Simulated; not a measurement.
# Si: single points about a listed cell, part 2 of 2

Aim: see how energy, forces, stress and gap of Si answer to random distortions, swapped elements, distortions that keep the symmetry. Nothing is relaxed unless a step says so.

DFT PBE, scalar-relativistic, plane waves, PAW. Earlier steps stand in the parts before.

### 5 One element swapped, cell strained: Si → Pb, first probe

What differs from the listed cell: Pb takes all sites of Si, and lengths are scaled by 1.189 as a first guess of the size; strain xx, yy, zz, yz, xz, xy = -0.2, -0.2, -0.2, +0.0, +0.0, +0.0 %.

input.yaml

```yaml
crystal:
  lattice:
    - [-3.945803226, 3.945803226, 2.2810051462]
    - [3.945803226, -3.945803226, 2.2810051462]
    - [3.945803226, 3.945803226, -2.2810051462]
  atoms:
    - { symbol: Pb, position: [0.17880106, 0.17880106, 0.35760212] }
    - { symbol: Pb, position: [0.82119894, 0.82119894, 0.64239788] }
    - { symbol: Pb, position: [0.17880106, 0.82119894, 0.0] }
    - { symbol: Pb, position: [0.82119894, 0.17880106, 0.0] }
basis:
  ecutwfc: 420
kpoints:
  mp_grid: { grid: [4, 4, 4] }
hamiltonian:
  xc: pbe
scf:
  occupations: { method: gaussian, width: 0.1 }
output:
  forces: true
  stress: true
  eigenvalues: true
```

Command:

```bash
dft run input.yaml --threads 1 --pin off --max-ram 1331MiB --backend cpu --events-out ev --progress --plain --runs-dir out
```

Standard output, shortened:

```text
Warning: RAYON_NUM_THREADS=1 ignored (pool sized by the plan → 1); use --threads N
[...]
Pseudopotentials: kind: paw
Pseudopotential: Pb, paw, valence charge 14, recommended cutoff 420 eV (normal), Pb.paw
Functional definition: PBE
[...]
Crystal: 4 atoms, lattice volume = 142.055 Å³
Basis set: ecut = 420 eV, 2763 PW (Γ), exchange–correlation on 90×90×90 points (8 copies of the dense FFT grid, shifted against one another)
Bands: 34, of which v1, the nominal top of the filled ones, is band 28 counted from 1 (27 counted from 0)
Symmetry: 16 space group operations
Space group: I4/mmm (ITA 139), of the structure as read, at distance tolerance 5.2e-5 Å
k-points: 13 of 64
[...]
SCF iter   1: F=—  HF=-47623.042913 eV  |F-HF|=—  |Δ(HF+E_count)|=         —  Δρ=1.74e-3  dr2=5.64e-3  ethr=1.77e-3  ⟨swp⟩=7.9  Hψ=2315  notcnv=0
[...]
SCF iter   6: F=-47623.043530 eV  HF=-47623.043530 eV  |F-HF|=1.05e-8  |Δ(HF+E_count)|=   4.98e-7  Δρ=4.85e-6  dr2=4.27e-8  ethr=1.79e-10  ⟨swp⟩=10.9  Hψ=2296  notcnv=0
[...]
SCF converged after 6 iterations
Free energy (F): -47623.043530 eV
[...]
E sigma→0 (E₀):  -47623.037936 eV
Entropy (-TS):   -0.011187 eV (-2.797 meV/atom)
Fermi energy:    8.689518 eV
[...]
--- Forces (eV/Å), atoms counted from 1 ---
  atom   1  Pb     0.08220853     0.08220853     0.00000000
  atom   2  Pb    -0.08220853    -0.08220853     0.00000000
  atom   3  Pb    -0.08220853     0.08220853     0.00000000
  atom   4  Pb     0.08220853    -0.08220853    -0.00000000
[...]
--- Stress (GPa, compression-positive) ---
       11.494075       0.000000       0.000000
        0.000000      11.494075       0.000000
        0.000000       0.000000      13.697867
  P = ⅓ Tr σ = 12.2287 GPa (122.287 kbar)
--- Band table (eV; the first three rows and the last of 13) ---
[...]
```

Run time: 9.9 s. Hardware: 1 thread of an x86-64 CPU, shared host; peak memory 0.42 GiB.

### 6 One element swapped, cell strained: Si → Pb

Changes to input.yaml since step 5:

```diff
@@ -13,3 +13,3 @@
 kpoints:
-  mp_grid: { grid: [4, 4, 4] }
+  mp_grid: { grid: [10, 10, 10] }
 hamiltonian:
@@ -22 +22,2 @@
   eigenvalues: true
+  populations: true
```

Command:

```bash
dft run input.yaml --threads 1 --pin off --max-ram 1331MiB --backend cpu --events-out ev --progress --plain --runs-dir out
```

Standard output, shortened:

```text
Warning: RAYON_NUM_THREADS=1 ignored (pool sized by the plan → 1); use --threads N
[...]
Pseudopotentials: kind: paw
Pseudopotential: Pb, paw, valence charge 14, recommended cutoff 420 eV (normal), Pb.paw
Functional definition: PBE
[...]
Crystal: 4 atoms, lattice volume = 142.055 Å³
Basis set: ecut = 420 eV, 2763 PW (Γ), exchange–correlation on 90×90×90 points (8 copies of the dense FFT grid, shifted against one another)
Bands: 34, of which v1, the nominal top of the filled ones, is band 28 counted from 1 (27 counted from 0)
Symmetry: 16 space group operations
Space group: I4/mmm (ITA 139), of the structure as read, at distance tolerance 5.2e-5 Å
k-points: 102 of 1000
[...]
SCF iter   1: F=—  HF=-47623.094013 eV  |F-HF|=—  |Δ(HF+E_count)|=         —  Δρ=1.38e-3  dr2=3.61e-3  ethr=1.77e-3  ⟨swp⟩=8.0  Hψ=18576  notcnv=0
[...]
SCF iter   8: F=-47623.094989 eV  HF=-47623.094989 eV  |F-HF|=4.50e-8  |Δ(HF+E_count)|=   3.64e-7  Δρ=3.07e-6  dr2=3.24e-8  ethr=1.79e-10  ⟨swp⟩=10.5  Hψ=15455  notcnv=0
[...]
SCF converged after 8 iterations
Free energy (F): -47623.094989 eV
[...]
E sigma→0 (E₀):  -47623.092882 eV
Entropy (-TS):   -0.004215 eV (-1.054 meV/atom)
Fermi energy:    8.790307 eV
[...]
--- Forces (eV/Å), atoms counted from 1 ---
  atom   1  Pb     0.08554562     0.08554562     0.00000000
  atom   2  Pb    -0.08554562    -0.08554562     0.00000000
  atom   3  Pb    -0.08554562     0.08554562     0.00000000
  atom   4  Pb     0.08554562    -0.08554562    -0.00000000
[...]
--- Stress (GPa, compression-positive) ---
       11.549903       0.000000       0.000000
        0.000000      11.549903       0.000000
       -0.000000       0.000000      13.153132
  P = ⅓ Tr σ = 12.0843 GPa (120.843 kbar)
--- Band table (eV; the first three rows and the last of 102) ---
[...]
--- Löwdin populations: 4 sites ---
  site symbol       q [e]
     0     Pb     13.9527
     1     Pb     13.9527
     2     Pb     13.9527
     3     Pb     13.9527
  spilling = 0.003380 (of n_electrons = 56.000000)
```

Run time: 71 s. Hardware: 1 thread of an x86-64 CPU, shared host; peak memory 0.62 GiB.

Site by site:

```
atom  Löwdin electrons
 Pb1             13.95
 Pb2             13.95
 Pb3             13.95
 Pb4             13.95
```

The Löwdin counts miss 0.19 of the 56 electrons, which the atomic orbitals do not span, so they are no charges.

### 7 A change within the space group

What differs from the listed cell: strain xx, yy, zz, yz, xz, xy = +5.1, +5.1, +2.1, +0.0, +0.0, +0.0 %; atoms moved by 0.15 Å root mean square, at most 0.15 Å.

input.yaml

```yaml
crystal:
  lattice:
    - [-3.4938447888, 3.4938447888, 1.9620637]
    - [3.4938447888, -3.4938447888, 1.9620637]
    - [3.4938447888, 3.4938447888, -1.9620637]
  atoms:
    - { symbol: Si, position: [0.1628534139, 0.1628534139, 0.3257068278] }
    - { symbol: Si, position: [0.8371465861, 0.8371465861, 0.6742931722] }
    - { symbol: Si, position: [0.1628534139, 0.8371465861, 0.0] }
    - { symbol: Si, position: [0.8371465861, 0.1628534139, 0.0] }
basis:
  ecutwfc: 420
kpoints:
  mp_grid: { grid: [10, 10, 10] }
hamiltonian:
  xc: pbe
scf:
  occupations: { method: gaussian, width: 0.05 }
output:
  forces: true
  stress: true
  eigenvalues: true
```

Command:

```bash
dft run input.yaml --threads 1 --pin off --max-ram 1331MiB --backend cpu --events-out ev --progress --plain --runs-dir out
```

Standard output, shortened:

```text
Warning: RAYON_NUM_THREADS=1 ignored (pool sized by the plan → 1); use --threads N
[...]
Pseudopotentials: kind: paw
Pseudopotential: Si, paw, valence charge 4, recommended cutoff 420 eV (normal), Si.paw
Functional definition: PBE
[...]
Crystal: 4 atoms, lattice volume = 95.803 Å³
Basis set: ecut = 420 eV, 1875 PW (Γ), exchange–correlation on 72×72×72 points (8 copies of the dense FFT grid, shifted against one another)
Bands: 12, of which v1, the nominal top of the filled ones, is band 8 counted from 1 (7 counted from 0)
Symmetry: 16 space group operations
Space group: I4/mmm (ITA 139), of the structure as read, at distance tolerance 4.6e-5 Å
k-points: 102 of 1000
[...]
SCF iter   1: F=—  HF=-2541.792910 eV  |F-HF|=—  |Δ(HF+E_count)|=         —  Δρ=1.47e-3  dr2=2.91e-3  ethr=1.77e-3  ⟨swp⟩=6.5  Hψ=9236  notcnv=0
[...]
SCF iter   6: F=-2541.793060 eV  HF=-2541.793060 eV  |F-HF|=2.02e-9  |Δ(HF+E_count)|=   1.89e-9  Δρ=1.02e-6  dr2=6.83e-10  ethr=3.79e-10  ⟨swp⟩=3.3  Hψ=5246  notcnv=0
[...]
SCF converged after 6 iterations
Free energy (F): -2541.793060 eV
[...]
E sigma→0 (E₀):  -2541.792896 eV
Entropy (-TS):   -0.000328 eV (-0.082 meV/atom)
Fermi energy:    4.639700 eV
[...]
--- Forces (eV/Å), atoms counted from 1 ---
  atom   1  Si     1.98704053     1.98704053     0.00000000
  atom   2  Si    -1.98704053    -1.98704053     0.00000000
  atom   3  Si    -1.98704053     1.98704053    -0.00000000
  atom   4  Si     1.98704053    -1.98704053    -0.00000000
[...]
--- Stress (GPa, compression-positive) ---
        0.064896      -0.000000       0.000000
       -0.000000       0.064896       0.000000
        0.000000       0.000000      -8.489423
  P = ⅓ Tr σ = -2.7865 GPa (-27.865 kbar)
--- Band table (eV; the first three rows and the last of 102) ---
  k-point 0: bands = ["-6.9969", "-2.1267", "-1.4108", "-1.4108", "0.3497", "3.2554", "4.2570", "4.2570", "5.0840", "6.5270", "6.5270", "7.8114"]
[...]
```

Wall time 16 s (1 thread of an x86-64 CPU, shared host); peak memory 0.42 GiB.

### 8 A distortion that keeps the symmetry

What differs from the listed cell: strain xx, yy, zz, yz, xz, xy = -0.8, -0.8, +8.2, +0.0, +0.0, +0.0 %; atoms moved by 0.10 Å root mean square, at most 0.10 Å.

input.yaml

```yaml
crystal:
  lattice:
    - [-3.2994725701, 3.2994725701, 2.0803865374]
    - [3.2994725701, -3.2994725701, 2.0803865374]
    - [3.2994725701, 3.2994725701, -2.0803865374]
  atoms:
    - { symbol: Si, position: [0.1681692959, 0.1681692959, 0.3363385919] }
    - { symbol: Si, position: [0.8318307041, 0.8318307041, 0.6636614081] }
    - { symbol: Si, position: [0.1681692959, 0.8318307041, 0.0] }
    - { symbol: Si, position: [0.8318307041, 0.1681692959, 0.0] }
basis:
  ecutwfc: 420
kpoints:
  mp_grid: { grid: [10, 10, 10] }
hamiltonian:
  xc: pbe
scf:
  occupations: { method: gaussian, width: 0.05 }
output:
  forces: true
  stress: true
  eigenvalues: true
```

Command:

```bash
dft run input.yaml --threads 1 --pin off --max-ram 1331MiB --backend cpu --events-out ev --progress --plain --runs-dir out
```

Standard output, shortened:

```text
Warning: RAYON_NUM_THREADS=1 ignored (pool sized by the plan → 1); use --threads N
[...]
Pseudopotentials: kind: paw
Pseudopotential: Si, paw, valence charge 4, recommended cutoff 420 eV (normal), Si.paw
Functional definition: PBE
[...]
Crystal: 4 atoms, lattice volume = 90.593 Å³
Basis set: ecut = 420 eV, 1751 PW (Γ), exchange–correlation on 72×72×72 points (8 copies of the dense FFT grid, shifted against one another)
Bands: 12, of which v1, the nominal top of the filled ones, is band 8 counted from 1 (7 counted from 0)
Symmetry: 16 space group operations
Space group: I4/mmm (ITA 139), of the structure as read, at distance tolerance 4.5e-5 Å
k-points: 102 of 1000
[...]
SCF iter   1: F=—  HF=-2541.744536 eV  |F-HF|=—  |Δ(HF+E_count)|=         —  Δρ=1.96e-3  dr2=2.63e-3  ethr=1.77e-3  ⟨swp⟩=6.5  Hψ=9304  notcnv=0
[...]
SCF iter   7: F=-2541.745335 eV  HF=-2541.745335 eV  |F-HF|=5.65e-9  |Δ(HF+E_count)|=   7.27e-9  Δρ=2.36e-6  dr2=1.67e-8  ethr=6.25e-10  ⟨swp⟩=4.5  Hψ=4496  notcnv=0
[...]
SCF converged after 7 iterations
Free energy (F): -2541.745335 eV
[...]
E sigma→0 (E₀):  -2541.744859 eV
Entropy (-TS):   -0.000953 eV (-0.238 meV/atom)
Fermi energy:    5.097970 eV
[...]
--- Forces (eV/Å), atoms counted from 1 ---
  atom   1  Si     2.47054564     2.47054564     0.00000000
  atom   2  Si    -2.47054564    -2.47054564     0.00000000
  atom   3  Si    -2.47054564     2.47054564     0.00000000
  atom   4  Si     2.47054564    -2.47054564    -0.00000000
[...]
--- Stress (GPa, compression-positive) ---
        9.868038       0.000000       0.000000
        0.000000       9.868038       0.000000
        0.000000       0.000000     -13.774113
  P = ⅓ Tr σ = 1.9873 GPa (19.873 kbar)
--- Band table (eV; the first three rows and the last of 102) ---
  k-point 0: bands = ["-6.8284", "-1.2874", "-0.7930", "-0.7930", "0.8875", "3.8283", "3.9702", "3.9702", "5.1168", "6.8703", "6.8703", "8.2232"]
[...]
```

Run time: 16 s. Hardware: 1 thread of an x86-64 CPU, shared host; peak memory 0.42 GiB.

### 9 Results

What follows sums up all 2 parts.

| step | case | energy (meV/atom) | pressure (GPa) | largest force (eV/Å) | gap on the mesh (eV) |
| --- | --- | --- | --- | --- | --- |
| 2 | a random distortion, cell strained | +0.0 | -1.3 | 3.55 | 0.00 |
| 4 | substitution of an element, cell strained: Si → Ge | n/a | 29.9 | 10.66 | 0.00 |
| 6 | one element swapped, cell strained: Si → Pb | n/a | 12.1 | 0.12 | 0.00 |
| 7 | a change within the space group | +90.4 | -2.8 | 2.81 | 0.00 |
| 8 | a distortion that keeps the symmetry | +102.4 | 2.0 | 3.49 | 0.00 |

Energies are counted from step 2, with the smearing taken to zero. Other atoms or functionals have another zero of energy (n/a). A gap of 0.00 means none on the mesh at this level.

What this shows: Among the distorted cells of the listed formula and level the largest force, 3.55 eV/Å, acts on Si2 in step 2. The distorted cells of the listed formula and level show no gap on the mesh. The runs treat Pb without spin-orbit coupling.
